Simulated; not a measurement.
# CuPt: further runs on the relaxed cell

Aim: for CuPt, compute bands, density of states and charges and relax it again with other functionals.

Program: an electronic-structure code. Level of theory: DFT PBE, scalar-relativistic, plane waves, PAW. These are calculated values, not measurements.

1 further run of the same task is left out (set aside as unsound or not needed).

**1. The starting structure**

Symmetry: R-3m, No. 166, trigonal system. Conventional cell: a = 2.740 Å, b = 2.740 Å, c = 12.930 Å, α = 90.00°, β = 90.00°, γ = 120.00°. Around Cu (site symmetry -3m) lie 6 Pt at 2.67 Å and 6 Cu at 2.74 Å. Pt (site symmetry -3m) is surrounded by 6 Cu at 2.67 Å and 6 Pt at 2.74 Å.

Structure file:

```
CELL_PARAMETERS angstrom
1.37009 0.79102 4.31013
-1.37009 0.79102 4.31013
0.00000 -1.58204 4.31013
ATOMIC_POSITIONS crystal
Cu 0.00000 0.00000 0.00000
Pt 0.50000 0.50000 0.50000
```

It goes back to an entry of the Materials Project, which need not be the stable form.

This cell was relaxed beforehand with the same method: volume 14.01 Å³/atom, gap on the mesh none (metal).

**2. Bands, states and charges**

Input file input.yaml:

```yaml
crystal:
  lattice:
    - [1.370087688, 0.7910204955, 4.3101251698]
    - [-1.370087688, 0.7910204955, 4.3101251698]
    - [0.0, -1.582040991, 4.3101251698]
  atoms:
    - { symbol: Cu, position: [0.0, 0.0, 0.0] }
    - { symbol: Pt, position: [0.5, 0.5, 0.5] }
basis:
  ecutwfc: 420
kpoints:
  mp_grid: { grid: [18, 18, 18] }
  band_path:
    path:
      - [[0.0, 0.0, 0.0], [0.5, 0.5, 0.5], [0.81087878, 0.18912122, 0.5]]
      - [[0.5, -0.18912122, 0.18912122], [0.5, 0.0, 0.0], [0.0, 0.0, 0.0], [0.34456061, -0.34456061, 0.0]]
      - [[0.65543939, 0.0, 0.34456061], [0.5, 0.0, 0.5], [0.0, 0.0, 0.0]]
    npoints: 14
hamiltonian:
  xc: pbe
scf:
  occupations: { method: gaussian, width: 0.1 }
  n_extra_bands: 6
output:
  forces: true
  stress: true
  eigenvalues: true
  populations: true
  dos: { projected: true, de: 0.02, nscf_kmesh: { grid: [27, 27, 27] } }
  bader: true
  write_density: true
  write_potential: true
  elf: true
  volumetric_format: npy
```

Command:

```console
> dft run input.yaml --threads 1 --pin off --max-ram 2560MiB --backend cpu --events-out ev --progress --plain --runs-dir out
```

Output:

```text
Warning: RAYON_NUM_THREADS=1 ignored (pool sized by the plan → 1); use --threads N
basis.fft_grid_basis auto: the FFT boxes are laid along the combinations [[1, -1, 0], [0, 1, 0], [0, -1, 1]] of the cell's own vectors, 2.740, 4.591 and 2.740 Å long. The dense box has 20×32×20 points. Along the cell's own vectors, as sized, it would have 32×32×32, 2.56 times as many. Of the 12 symmetry operations that the crystal satisfies within crystal.symmetry.tolerance (time reversal apart; of a slab, those that keep its plane) the dense box along the cell's own vectors carries 12, and the one as laid loses 8 of those. basis.fft_grid_basis: typed keeps the cell's own vectors: state it where this run's energies or levels are differenced outside the engine with another run's, or held beside a run that keeps those vectors. Those combinations have planes normal to reciprocal vector 3, as the cell's own vectors have. Each planar average written beside output.write_density, output.write_potential has a row for each plane of the box: 20. The volumetric files lie along those combinations, not along the cell's own vectors: a cube or XSF file states them, and fields.json those of NumPy files.
scf.n_extra_bands = 6 over 19 filled bands (N_el = 37.0): the run solves 25 bands
Engine: dft, aarch64-unknown-linux-gnu
Pseudopotentials: kind: paw
Pseudopotential: Cu, paw, valence charge 19, recommended cutoff 420 eV (normal), Cu.paw
Pseudopotential: Pt, paw, valence charge 18, recommended cutoff 420 eV (normal), Pt.paw
Functional definition: PBE
  parameter kappa = 0.804
  parameter beta = 0.06672455060314922
  exchange = pbe_x(kappa = kappa, mu = beta*pi^2/3)
  correlation = pbe_c(beta = beta)
Crystal: 2 atoms, lattice volume = 28.027 Å³
Basis set: ecut = 420 eV, 549 PW (Γ), FFT grids on a1−a2, a2, −a2+a3, exchange–correlation on 40×64×40 points (8 copies of the dense FFT grid, shifted against one another)
Bands: 25, of which v1, the nominal top of the filled ones, is band 19 counted from 1 (18 counted from 0)
Symmetry: 12 space group operations
Space group: R-3m (ITA 166), of the structure as read, at distance tolerance 3.0e-5 Å
k-points: 580 of 5832
Non-local potential: Cu, projectors of the file, l = 0: 3, l = 1: 2, l = 2: 3, l = 3: 1
Non-local potential: Pt, projectors of the file, l = 0: 3, l = 1: 2, l = 2: 2, l = 3: 1
PAW form: soft (Blöchl's): semilocal exchange-correlation on the pseudo side does not see the compensation charge
PAW one-centre angular grid: Cu, 590 points (default); XC on 64 Gauss nodes
PAW one-centre angular grid: Pt, 590 points (default); XC on 64 Gauss nodes
Initial density: superposition of atomic densities (neutral atoms: chi_scale 0, normalization atom), corrected by the library's trained network
Initial wavefunctions: pseudopotential atomic-orbital guess
Functional: x = pbe(κ = 0.804, μ = 0.2195149727645171), c = pbe(β = 0.06672455060314922)
SCF iter   1: F=—  HF=-19148.511186 eV  |F-HF|=—  |Δ(HF+E_count)|=         —  Δρ=7.88e-3  dr2=2.09e-2  ethr=1.77e-3  ⟨swp⟩=5.0  Hψ=56897  notcnv=0  defer=190
preconditioner: auto → Kerker (q_TF=auto, 2.858 Å⁻¹)  [metal: Δε(μ)=0.002 eV  Ē_g=12.775 eV  σ=0.100 eV  W_gap=0.01  n_scr=14 (ndim 8)  ℏωp=32.1 eV  f_vac=0.000  D(μ)=1.50/eV (n_scr^D=16)]
SCF iter   2: F=—  HF=-19148.510301 eV  |F-HF|=—  |Δ(HF+E_count)|=   8.85e-4  Δρ=3.44e-3  dr2=6.20e-3  ethr=5.65e-5  ⟨swp⟩=1.5  Hψ=20009  notcnv=0  defer=194
SCF iter   3: F=—  HF=-19148.509380 eV  |F-HF|=—  |Δ(HF+E_count)|=   9.21e-4  Δρ=1.77e-3  dr2=1.43e-3  ethr=1.68e-5  ⟨swp⟩=1.7  Hψ=18554  notcnv=0  defer=200
SCF iter   4: F=—  HF=-19148.509170 eV  |F-HF|=—  |Δ(HF+E_count)|=   2.10e-4  Δρ=6.51e-4  dr2=1.70e-4  ethr=3.86e-6  ⟨swp⟩=1.1  Hψ=13958  notcnv=0  defer=200
SCF iter   5: F=—  HF=-19148.509119 eV  |F-HF|=—  |Δ(HF+E_count)|=   5.17e-5  Δρ=1.35e-4  dr2=5.37e-6  ethr=4.61e-7  ⟨swp⟩=2.1  Hψ=19074  notcnv=0  defer=200
SCF iter   6: F=—  HF=-19148.509124 eV  |F-HF|=—  |Δ(HF+E_count)|=   5.21e-6  Δρ=2.71e-5  dr2=2.36e-7  ethr=1.45e-8  ⟨swp⟩=2.0  Hψ=19952  notcnv=0  defer=200
SCF iter   7: F=-19148.509124 eV  HF=-19148.509124 eV  |F-HF|=1.13e-7  |Δ(HF+E_count)|=   9.77e-8  Δρ=1.84e-5  dr2=7.21e-8  ethr=2.70e-10  ⟨swp⟩=10.9  Hψ=97958  notcnv=0
SCF 1 converged in 7 iterations: F = -19148.509124 eV  dr2 = 7.21e-8
NSCF: frozen V_eff on 101 k-points
NSCF: frozen V_eff on 1834 k-points
SCF converged after 7 iterations
Free energy (F): -19148.509124 eV
Harris-Foulkes:  -19148.509124 eV  (|F-HF|=1.13e-7)
Internal energy: -19148.501840 eV  (E = F + TS)
E sigma→0 (E₀):  -19148.505482 eV
Entropy (-TS):   -0.007284 eV (-3.642 meV/atom)
Fermi energy:    19.274612 eV
--- Per-component energies (eV) ---
  E_band       = -500.829789
  E_kinetic    = 937.337862
  E_local      = -5739.240820  (includes V_loc(G=0)·N_el)
  E_nonlocal   = 593.014908
  E_hartree    = 2436.102752
  E_xc         = -350.955333
  E_vxc        = -417.886223  (∫ρ·V_xc dr)
  E_paw        = -11120.006176  (= ΣΔE_a)
  E_vpaw       = -746.240620  (= ΣTr[D̂ρ^β])
  E_aug_tail   = 0.000471  (compensation charges beyond the density's cutoff)
  E_ewald      = -5904.755503
  E_smearing   = -0.007284  (= −TS)
  E_closure    = -0.000000  (closes the sum)
  Σ components = -19148.509124   (vs F -19148.509124, Δ=0.00e0)
--- Forces (eV/Å), atoms counted from 1 ---
  atom   1  Cu    -0.00000000     0.00000000    -0.00000000
  atom   2  Pt     0.00000000     0.00000000     0.00000000
  max |Σ_I F_I| component: 6.61e-29 eV/Å
--- Stress (GPa, compression-positive) ---
       -0.018726       0.000000       0.000000
        0.000000      -0.018726       0.000000
        0.000000      -0.000000      -0.019844
  P = ⅓ Tr σ = -0.0191 GPa (-0.191 kbar)
--- Band table (eV; the first three rows and the last of 580) ---
  k-point 0: bands = ["-92.7486", "-79.0128", "-50.1579", "-50.0993", "-50.0993", "-33.1039", "-33.1039", "-33.0990", "9.8435", "13.2590", "15.7383", "15.7383", "16.6274", "16.6274", "16.7608", "17.5993", "17.5993", "18.9200", "18.9200", "19.1731", "24.8366", "34.6859", "37.6905", "37.6967", "37.6967"]
  k-point 1: bands = ["-92.7485", "-79.0120", "-50.1578", "-50.1004", "-50.0996", "-33.1166", "-33.1070", "-33.0974", "9.9544", "13.3370", "15.6789", "15.8150", "16.5775", "16.6478", "16.7797", "17.5661", "17.6099", "18.2066", "18.8895", "19.9769", "24.8656", "34.8320", "36.9380", "37.5308", "37.6468"]
  k-point 2: bands = ["-92.7482", "-79.0097", "-50.1574", "-50.1034", "-50.1004", "-33.1529", "-33.1159", "-33.0929", "10.2795", "13.5607", "15.5198", "16.0347", "16.4082", "16.7087", "16.8338", "17.4264", "17.5867", "17.6461", "18.8017", "20.9243", "24.9751", "34.7115", "35.7834", "37.0978", "37.4777"]
  k-point 579: bands = ["-92.7486", "-79.0128", "-50.1576", "-50.0993", "-50.0993", "-33.1040", "-33.1040", "-33.1011", "11.1255", "13.0360", "15.5837", "15.9637", "15.9637", "16.6351", "16.9788", "16.9788", "17.4729", "17.4729", "18.2700", "18.2700", "31.4297", "34.4879", "35.1061", "39.9086", "39.9086"]
--- Löwdin populations: 2 sites ---
  site symbol       q [e]
     0     Cu     18.6569
     1     Pt     18.0563
  spilling = 0.007751 (of n_electrons = 37.000000)
--- Bader charges: 2 sites ---
  site symbol  charge [e]  shift [e]
     0     Cu      0.3079     0.0036
     1     Pt     -0.3079     0.0036
  estimated error of the sums over rays = 2.5e-4 e
```

Run time: 89 s. Hardware: 1 thread of Arm Neoverse V1, shared host; peak memory 0.92 GiB.

Site by site:

| atom | Löwdin electrons | Bader charge (e) | Bader volume (Å³) |
| --- | --- | --- | --- |
| Cu1 | 18.66 | +0.31 | 11.3 |
| Pt2 | 18.06 | -0.31 | 16.7 |

The Löwdin counts miss 0.29 of the 37 electrons, which the atomic orbitals do not span, so they are no charges.

From bands.tsv, the levels nearest the Fermi level at the path's corners, in eV from the Fermi level:

| point | band 16 | band 17 | band 18 | band 19 | band 20 | band 21 | band 22 |
| --- | --- | --- | --- | --- | --- | --- | --- |
| Γ | -1.68 | -1.68 | -0.35 | -0.35 | -0.10 | 5.56 | 15.41 |
| T | -2.30 | -1.80 | -1.80 | -1.00 | -1.00 | 12.15 | 15.21 |
| H2 | -1.73 | -1.15 | -0.53 | 3.75 | 4.27 | 5.75 | 5.77 |
| H0 | -1.73 | -1.15 | -0.53 | 3.75 | 4.27 | 5.75 | 5.77 |
| L | -1.83 | -1.33 | 0.48 | 0.97 | 3.32 | 6.32 | 8.50 |
| Γ | -1.68 | -1.68 | -0.35 | -0.35 | -0.10 | 5.56 | 15.41 |
| S0 | -1.63 | -1.20 | -0.61 | 3.85 | 4.06 | 5.49 | 7.36 |
| S2 | -1.63 | -1.20 | -0.61 | 3.85 | 4.06 | 5.49 | 7.36 |
| F | -0.55 | -0.48 | -0.18 | 0.50 | 1.86 | 5.04 | 8.24 |
| Γ | -1.68 | -1.68 | -0.35 | -0.35 | -0.10 | 5.56 | 15.41 |

Counts of states by energy window (eV from the Fermi level), total and by projection:

| from | to | total | Cu 4s | Cu 3d | Pt 6s | Pt 5d |
| --- | --- | --- | --- | --- | --- | --- |
| -8 | -7 | 0.26 | 0.08 | 0.00 | 0.15 | 0.02 |
| -7 | -6 | 0.84 | 0.13 | 0.05 | 0.23 | 0.42 |
| -6 | -5 | 1.93 | 0.28 | 0.20 | 0.12 | 1.30 |
| -5 | -4 | 2.35 | 0.07 | 0.59 | 0.13 | 1.53 |
| -4 | -3 | 2.94 | 0.04 | 1.02 | 0.09 | 1.72 |
| -3 | -2 | 5.19 | 0.09 | 3.71 | 0.06 | 1.24 |
| -2 | -1 | 4.76 | 0.04 | 3.25 | 0.05 | 1.36 |
| -1 | 0 | 2.54 | 0.07 | 0.94 | 0.06 | 1.43 |
| 0 | 1 | 0.77 | 0.12 | 0.09 | 0.06 | 0.43 |
| 1 | 2 | 0.64 | 0.15 | 0.05 | 0.08 | 0.21 |
| 2 | 3 | 0.54 | 0.11 | 0.03 | 0.08 | 0.09 |
| 3 | 4 | 0.48 | 0.07 | 0.01 | 0.10 | 0.06 |
| 4 | 5 | 0.45 | 0.07 | 0.01 | 0.11 | 0.03 |
| 5 | 6 | 0.62 | 0.13 | 0.01 | 0.15 | 0.04 |

Below -8 eV lie 16 or so more states.

The maps below are laid out on this run's own conventional cell (a, b, c = 2.740, 2.740, 12.930 Å).

Density in a lattice plane of the grid's cell (edges 2.74 and 12.93 Å, at 0.000 of the third edge), which holds Cu and Pt.

Ten even steps from '0' (0.13 e/Å³) to '9' (70.12 e/Å³):
```
000000
000000
000000
000000
000000
000000
000000
000000
000000
110001
000000
000000
000000
000000
000000
000000
000000
000000
000000
910001
```
Columns run along the first of these edges and rows up along the second, over one cell in 6 and 20 even steps from the bottom left corner. Atoms in the plane (fractional): Cu at (0.00, 0.00), Pt at (0.00, 0.50).

ELF in the same plane.

Ten even steps from '0' (0.15) to '9' (0.93):
```
100000
011111
112321
112221
001110
000000
100000
110001
541114
662226
541114
110001
100000
000000
001110
112221
112321
011111
100000
930003
```
Columns run along the first of these edges and rows up along the second, over one cell in 6 and 20 even steps from the bottom left corner. Atoms in the plane (fractional): Cu at (0.00, 0.00), Pt at (0.00, 0.50).

Both are smooth fields of the valence electrons: close to the nuclei they are not physical.

[end of part 1 of 4]
